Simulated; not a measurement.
**Br²⁺ in [Ar] 3d10 4s2 4p3: an all-electron calculation**

What are the levels of the bromine ion Br2+, how large are its shells, and how does its energy divide?

The numbers are computed with a radial shooting solver on a logarithmic mesh, Libxc functionals (scalar-relativistic Kohn-Sham, TASK exchange with Perdew-Wang LDA correlation, spin-polarised, spherical densities, finite nucleus; open shells are filled with parallel spins first), except any that are marked as measured or tabulated.

**1. The atom as given**

* element: bromine (Z = 35)
* charge: +2
* electrons: 33
* configuration: [Ar] 3d10 4s2 4p3
* nuclear rms radius: 4.1629 fm

Outer shells as boxes (Hund's rule):

Br²⁺
```
[Ar] core
3d [↑↓][↑↓][↑↓][↑↓][↑↓]
4s [↑↓]
4p [↑ ][↑ ][↑ ]
```

**2. The run**

The run's settings:

```text
Z 35
configuration [Ar] 3d10 4s2 4p3
relativity scalar-relativistic
functional task,pw
spin polarised
nucleus finite rms 4.1629 fm
c 137.035999084
```

Command:

```console
> python run_ks.py task.json out
```

All runs below come from this command, one after another.

What does the calculation give?

The runs gave:

```
                        quantity                   value
                    total energy     -2604.89966 hartree
exchange-correlation share of it                  3.50 %
                            −T/E                  1.0214
          highest occupied level       4p up, -30.463 eV
    most extended occupied level  4p up, <r> = 1.82 bohr
 radius at density 0.001 e/bohr³               3.49 bohr
    maxima of the radial density                       3
         ionisation energy, NIST         34.87 (exp.) eV
```

**Reading.** 4 principal shells are occupied and 3 maxima appear in the radial density; where shells overlap, one shows as a shoulder or not at all. −T/E is 1.021: with relativity the kinetic term as defined here no longer equals −E. The top level binds by 30.463 eV, 87 % of the NIST ionisation energy of 34.87 eV; the potential of a semilocal functional falls off too fast, so its top eigenvalue is too shallow. Open shells are spherical and high-spin; term and fine-structure splittings are not resolved.

**Sources of the measured values.**

NIST reports: ionisation energy of Br²⁺ 34.871 ± 0.019 eV.

Time and hardware: the run behind this took 0.31 s of wall time on one thread of Arm Neoverse N1. The host was shared with other jobs, which can slow a run.
